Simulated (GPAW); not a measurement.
# PmS (Fm-3m) in GPAW: convergence with bands over the usual count

Aim: find how far bands over the usual count must go before the results for PmS settle, at PBE. This setting moves, with any that are tied to it; all else stays.

Program: GPAW 26.7.0. These are calculated values, not measurements. Logs are shortened: lines on timing, memory, paths and dates and some standing lists are left out, and cuts for length are marked. The log counts tension as positive stress, the text compression.

## (1) Starting point

It takes space group Fm-3m (No. 225, cubic). The conventional cell has a = 5.697 Å, b = 5.697 Å, c = 5.697 Å, α = 90.00°, β = 90.00°, γ = 90.00°. Pm (site symmetry m-3m) is surrounded by 6 S at 2.85 Å. S (site symmetry m-3m) is surrounded by 6 Pm at 2.85 Å.

The cell comes from a database or a generator and needn't be the stable form of this composition.

## (2) With bands over the usual count 0.72

run.py

```python
from ase.dft.bandgap import bandgap
from ase.io import read, write
from ase.units import GPa
from gpaw import GPAW, PW

atoms = read('POSCAR')
atoms.set_initial_magnetic_moments([4.0, 0.0])

calc = GPAW(mode=PW(800),
            xc='PBE',
            kpts={'size': (6, 6, 6), 'gamma': True},
            occupations={'name': 'fermi-dirac', 'width': 0.05},
            nbands=17,
            convergence={'density': 1e-05, 'energy': 1e-05},
            maxiter=100,
            txt='gpaw.txt')
atoms.calc = calc
energy = atoms.get_potential_energy()
forces = atoms.get_forces()
stress = atoms.get_stress()
calc.write('gs.gpw')
write('result.traj', atoms)
print(f'Energy: {energy:.6f} eV')
print('Forces (eV/A):')
print(forces.round(4))
print('Stress (GPa):', (stress / GPa).round(3))
print('Moments:', calc.get_magnetic_moments().round(3))
print('Fermi level:', round(calc.get_fermi_level(), 4), 'eV')
print(f'Gap: {bandgap(calc)[0]:.4f} eV, direct: {bandgap(calc, direct=True)[0]:.4f} eV')
```

POSCAR

```
PmS
1.0
    0.0000000000      2.8484763017      2.8484763017
    2.8484763017      0.0000000000      2.8484763017
    2.8484763017      2.8484763017      0.0000000000
Pm S
1 1
Direct
    0.0000000000      0.0000000000      0.0000000000
    0.5000000000      0.5000000000      0.5000000000
```

Potentials or basis: GPAW PAW data sets (gpaw-data 1.2.1), pw.

Started as:

```
$ OMP_NUM_THREADS=1 python run.py
```

gpaw.txt:

```text
__  _  _
 | _ |_)|_||  |
 |__||  | ||/\| - 26.7.0

Input parameters:
  mode=PW(ecut=800.0),
  convergence={'density': 1e-05, 'energy': 1e-05},
  kpts=MonkhorstPack(size=(6, 6, 6), gamma=True),
  maxiter=100,
  nbands=17,
  occupations=Occupations(name='fermi-dirac', width=0.05),
  xc=XC(name='PBE')

Diagonalizing LCAO Hamiltonian
Converting LCAO to pw mode

                S

       Pm

Atoms  # Å, Bohr magnetons
|   | symbol |        x |        y |        z |    initial magnetic moments |
|---|--------|----------|----------|----------|-----------------------------|
| 0 |     Pm | 0.000000 | 0.000000 | 0.000000 | ( 0.0000,  0.0000,  4.0000) |
| 1 |      S | 2.848476 | 2.848476 | 2.848476 | ( 0.0000,  0.0000,  0.0000) |

Unit cell  # Å
| periodic |        x |        y |        z |  lengths |    angles |
|----------|----------|----------|----------|----------|-----------|
|      yes | 0.000000 | 2.848476 | 2.848476 | 4.028354 | 60.000000 |
|      yes | 2.848476 | 0.000000 | 2.848476 | 4.028354 | 60.000000 |
|      yes | 2.848476 | 2.848476 | 0.000000 | 4.028354 | 60.000000 |

Number of symmetries: 48
Symmetry operations  # r_c * U_cc + t_c -> r_c
|    | kind |            matrix            |
|----|------|------------------------------|
|  0 |  σ   |  1, 0, 0,  1, 0,-1,  1,-1, 0 |
|  1 |  C2  |  1, 0, 0,  1,-1, 0,  1, 0,-1 |
|  2 |  E   |  1, 0, 0,  0, 1, 0,  0, 0, 1 |
|  3 |  σ   |  1, 0, 0,  0, 0, 1,  0, 1, 0 |
|  4 |  C4  |  1, 0,-1,  1, 0, 0,  1,-1, 0 |
|  5 |  S6  |  1, 0,-1,  1,-1, 0,  1, 0, 0 |
|  6 |  σ   |  1, 0,-1,  0, 1,-1,  0, 0,-1 |
|  7 |  C3  |  1, 0,-1,  0, 0,-1,  0, 1,-1 |
|  8 |  S6  |  1,-1, 0,  1, 0, 0,  1, 0,-1 |
|  9 |  C4  |  1,-1, 0,  1, 0,-1,  1, 0, 0 |
| 10 |  C3  |  1,-1, 0,  0,-1, 1,  0,-1, 0 |
| 11 |  σ   |  1,-1, 0,  0,-1, 0,  0,-1, 1 |
| 12 |  σ   |  0, 1, 0,  1, 0, 0,  0, 0, 1 |
[... 174 lines left out ...]
|iter:   3| |  -14.790305 | -0.66 | -1.03 |  +3.9363|
|iter:   4| |  -14.796914 | -1.04 | -1.13 |  +4.0382|
|iter:   5| |  -14.853795 | -1.26 | -1.20 |  +4.2749|
|iter:   6| |  -14.875592 | -2.03 | -1.23 |  +4.5727|
|iter:   7| |  -14.881115 | -2.70 | -1.72 |  +4.7108|
|iter:   8| |  -14.880712 | -3.16 | -2.13 |  +4.7581|
|iter:   9| |  -14.881188 | -3.89 | -2.59 |  +4.7757|
|iter:  10| |  -14.881522 | -4.10 | -2.67 |  +4.7996|
|iter:  11| |  -14.881578 | -4.81 | -3.44 |  +4.8037|
|iter:  12| |  -14.881587c| -5.28 | -3.66 |  +4.8068|
|iter:  13| |  -14.881597c| -5.58 | -4.13 |  +4.8077|
|iter:  14| |  -14.881597c| -6.13 | -5.07c|  +4.8078|
|iter:  15| |  -14.881598c| -6.30 | -5.37c|  +4.8078|
|iter:  16| |  -14.881598c| -6.74 | -6.26c|  +4.8078|
|iter:  17| |  -14.881598c| -6.90 | -6.04c|  +4.8078|
|iter:  18| |  -14.881598c| -7.30 | -6.51c|  +4.8078|
|iter:  19| |  -14.881598c| -7.47c| -6.12c|  +4.8078|

Converged in 19 steps
Energy contributions relative to reference atoms: (reference = -283530.008759)

Energy contributions:
  Kinetic:         -12.447580
  Coulomb:           9.236270
  Zero:              0.993008
  External:          0.000000
  Xc:              -12.595344
  Entropy:          -0.135902
  Spinorbit:         0.000000
  ----------------------------
  Free energy:     -14.949549
  Extrapolated:    -14.881598

dipole moment: (-33.710537, -33.710537, -33.710537)  # |e|*Ang

Total magnetic moment: (0.000000, 0.000000, 4.807834)

Local magnetic moments
|        x |        y |         z |
|----------|----------|-----------|
| 0.000000 | 0.000000 |  4.387075 |  # Pm   0
| 0.000000 | 0.000000 | -0.064384 |  # S    1

Fermi level: 9.934
Eigenvalues  # (at kpt = [0.000, 0.000, 0.000])
| band index |      eig [eV] | occ [0-1] |      eig [eV] | occ [0-1] |
|------------|---------------|-----------|---------------|-----------|
|          0 |       -28.665 |     1.000 |       -26.547 |     1.000 |
|          1 |        -8.946 |     1.000 |        -7.322 |     1.000 |
|          2 |        -8.946 |     1.000 |        -7.322 |     1.000 |
|          3 |        -8.946 |     1.000 |        -7.322 |     1.000 |
|          4 |        -3.928 |     1.000 |        -3.895 |     1.000 |
|          5 |         7.000 |     1.000 |         7.186 |     1.000 |
[... 9 lines left out ...]
|         15 |        10.638 |     0.000 |        13.094 |     0.000 |
|         16 |        10.638 |     0.000 |        13.094 |     0.000 |

No gap
No difference between direct/indirect transitions

Forces  # eV/Ang
|        x |        y |        z |
|----------|----------|----------|
| -0.00000 | -0.00000 |  0.00000 |  # Pm   0
| -0.00000 |  0.00000 | -0.00000 |  # S    1

Stress tensor  # eV/Ang^3
|         x |         y |         z |
|-----------|-----------|-----------|
| -0.021892 | -0.000000 | -0.000000 |
| -0.000000 | -0.021892 |  0.000000 |
| -0.000000 |  0.000000 | -0.021892 |

# Writing to gs.gpw (mode='')
```

stdout:

```text
Energy: -14.881598 eV
Forces (eV/A):
[[-0. -0.  0.]
 [-0.  0. -0.]]
Stress (GPa): [-3.508 -3.508 -3.508  0.    -0.    -0.   ]
Moments: [ 4.387 -0.064]
Fermi level: 9.9341 eV
Gap: 0.0000 eV, direct: 0.0000 eV
```

It took 21 s on 1 thread of AMD EPYC 9R45 (Zen 5), shared host; peak memory 0.22 GiB.

Results:

```
Free energy            : -14.9495 eV
Pressure               : 3.5 GPa
Band gap on the k mesh : none (metal or under the smearing width)
Net moment             : 4.81 μB per cell
Site moments           : Pm +4.39; S -0.06 μB
```

## (3) With bands over the usual count 0.8

run.py: that of step 2 with these lines changed.

```diff
@@ -12,3 +12,3 @@
             occupations={'name': 'fermi-dirac', 'width': 0.05},
-            nbands=17,
+            nbands=19,
             convergence={'density': 1e-05, 'energy': 1e-05},
```

POSCAR is that of step 2.

Potentials or basis: GPAW PAW data sets (gpaw-data 1.2.1), pw.

Started as:

```
$ OMP_NUM_THREADS=1 python run.py
```

Run time: 20 s. Hardware: 1 thread of AMD EPYC 9R45 (Zen 5), shared host; peak memory 0.23 GiB.

It converged, with:

```
Free energy            : -14.9496 eV
Pressure               : 3.5 GPa
Band gap on the k mesh : none (metal or under the smearing width)
Net moment             : 4.81 μB per cell
Site moments           : Pm +4.39; S -0.06 μB
```

## (4) With bands over the usual count 0.9

run.py: that of step 3 with these lines changed.

```diff
@@ -12,3 +12,3 @@
             occupations={'name': 'fermi-dirac', 'width': 0.05},
-            nbands=19,
+            nbands=21,
             convergence={'density': 1e-05, 'energy': 1e-05},
```

POSCAR is that of step 3.

Started as:

```
$ OMP_NUM_THREADS=1 python run.py
```

It took 22 s on 1 thread of AMD EPYC 9R45 (Zen 5), shared host; peak memory 0.23 GiB.

It converged, with:

| Property | Result |
| --- | --- |
| Free energy | -14.9496 eV |
| Pressure | 3.5 GPa |
| Band gap on the k mesh | none (metal or under the smearing width) |
| Net moment | 4.81 μB per cell |
| Site moments | Pm +4.39; S -0.06 μB |

## (5) With bands over the usual count 1

run.py: that of step 4 with these lines changed.

```diff
@@ -12,3 +12,3 @@
             occupations={'name': 'fermi-dirac', 'width': 0.05},
-            nbands=21,
+            nbands=24,
             convergence={'density': 1e-05, 'energy': 1e-05},
```

POSCAR is that of step 4.

Started as:

```
$ OMP_NUM_THREADS=1 python run.py
```

Run time: 24 s. Hardware: 1 thread of AMD EPYC 9R45 (Zen 5), shared host; peak memory 0.23 GiB.

The run converged. Its results:

* Free energy: -14.9496 eV
* Pressure: 3.5 GPa
* Band gap on the k mesh: none (metal or under the smearing width)
* Net moment: 4.81 μB per cell
* Site moments: Pm +4.39; S -0.06 μB

## (6) With bands over the usual count 1.3

run.py: that of step 5 with these lines changed.

```diff
@@ -12,3 +12,3 @@
             occupations={'name': 'fermi-dirac', 'width': 0.05},
-            nbands=24,
+            nbands=31,
             convergence={'density': 1e-05, 'energy': 1e-05},
```

POSCAR is that of step 5.

Potentials or basis: GPAW PAW data sets (gpaw-data 1.2.1), pw.

Started as:

```
$ OMP_NUM_THREADS=1 python run.py
```

Run time: 30 s. Hardware: 1 thread of AMD EPYC 9R45 (Zen 5), shared host; peak memory 0.24 GiB.

Results (log left out):

| Item | Value |
| --- | --- |
| Free energy | -14.9496 eV |
| Pressure | 3.5 GPa |
| Band gap on the k mesh | none (metal or under the smearing width) |
| Net moment | 4.81 μB per cell |
| Site moments | Pm +4.39; S -0.06 μB |

## (7) With bands over the usual count 1.7

run.py: that of step 6 with these lines changed.

```diff
@@ -12,3 +12,3 @@
             occupations={'name': 'fermi-dirac', 'width': 0.05},
-            nbands=31,
+            nbands=40,
             convergence={'density': 1e-05, 'energy': 1e-05},
```

POSCAR is that of step 6.

Started as:

```
$ OMP_NUM_THREADS=1 python run.py
```

Wall time 38 s (1 thread of AMD EPYC 9R45 (Zen 5), shared host); peak memory 0.25 GiB.

The run converged. Its results:

```
Free energy            : -14.9496 eV
Pressure               : 3.5 GPa
Band gap on the k mesh : none (metal or under the smearing width)
Net moment             : 4.81 μB per cell
Site moments           : Pm +4.39; S -0.06 μB
```

## (8) With bands over the usual count 2.5

run.py: that of step 7 with these lines changed.

```diff
@@ -12,3 +12,3 @@
             occupations={'name': 'fermi-dirac', 'width': 0.05},
-            nbands=40,
+            nbands=58,
             convergence={'density': 1e-05, 'energy': 1e-05},
```

POSCAR is that of step 7.

Started as:

```
$ OMP_NUM_THREADS=1 python run.py
```

It took 51 s on 1 thread of AMD EPYC 9R45 (Zen 5), shared host; peak memory 0.27 GiB.

It converged, with:

```yaml
Free_energy: -14.9496 eV
Pressure: 3.5 GPa
Band_gap_on_the_k_mesh: none (metal or under the smearing width)
Net_moment: 4.81 μB per cell
Site_moments: Pm +4.39; S -0.06 μB
```

## (9) The series at a glance

```tsv
bands over the usual count	energy less the tightest run, at zero smearing (meV/atom)	SCF cycles	CPU time (s)	peak memory (GiB)
0.72	0.00	19	21	0.22
0.8	0.00	15	20	0.23
0.9	0.00	15	22	0.23
1	0.00	15	24	0.23
1.3	0.00	15	30	0.24
1.7	0.00	15	38	0.25
2.5	0.00	15	51	0.27
```

Against the tightest run, the energy stays within 1 meV/atom from 0.72 on. The tightest run that finished is the yardstick and may itself not be fully converged.

Caveats: one-centre terms of the f shell are cut off; the magnetic or orbital state may not be the lowest; spin-orbit coupling is left out, which moves the levels of the heavy elements; without U or exact exchange the f levels are misplaced, which can close gaps and shift moments and volumes.
